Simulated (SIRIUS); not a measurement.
The system is Si.

```
Si
1.0
     2.62054    0.00000    0.00000
    -1.31027    2.26946    0.00000
     0.00000    0.00000    2.46635
Si
1
Direct
  0.00000 0.00000 0.00000
```

This isn't the form of Si at room conditions, which is diamond.

| Quantity | Value |
| --- | --- |
| Program | SIRIUS 7.12.0 |
| Task | relaxation of cell and atoms |
| Functional | PBEsol |
| Dispersion | D4 |
| Potentials or basis | PseudoDojo 0.4.1 PBE standard (scalar relativistic) |
| Cutoff | 490 eV |
| Density cutoff | 1959 eV |
| k mesh | 12 × 12 × 11 |
| Occupations | fermi-dirac, width 0.05 eV |
| Spin | no spin polarisation |

At the start: pressure -1.2 GPa; volume 14.67 Å³/atom.

Where does the relaxation end?

Over 4 steps the energy falls by 2.6 meV/atom and the volume is 14.51 Å³/atom (-1.1 %); space group P6/mmm (No. 191, to 0.05 Å).

The path:
```
step  energy change (eV)  largest force (eV/Å)  pressure (GPa)  volume (Å³)
   1              0.0000                0.0000           -1.21        14.67
   2             -0.0018                0.0000           -0.72        14.60
   3             -0.0026                0.0000           -0.01        14.50
   4             -0.0026                0.0000           -0.04        14.51
```

Final structure:
```
Si
1.0
     2.59937    0.00000    0.00000
    -1.29968    2.25112    0.00000
     0.00000    0.00000    2.47941
Si
1
Direct
  0.00000 0.00000 0.00000
```

Caveat: the potentials were made for another functional, which shifts forces and pressure; pairwise dispersion overbinds metals, which lowers pressure and volume.

Run time: the PBEsol+D4 cell relaxation behind this took 18 s on one thread of Intel Xeon 6975P-C (Granite Rapids). The host was shared with other jobs, which can slow a run.
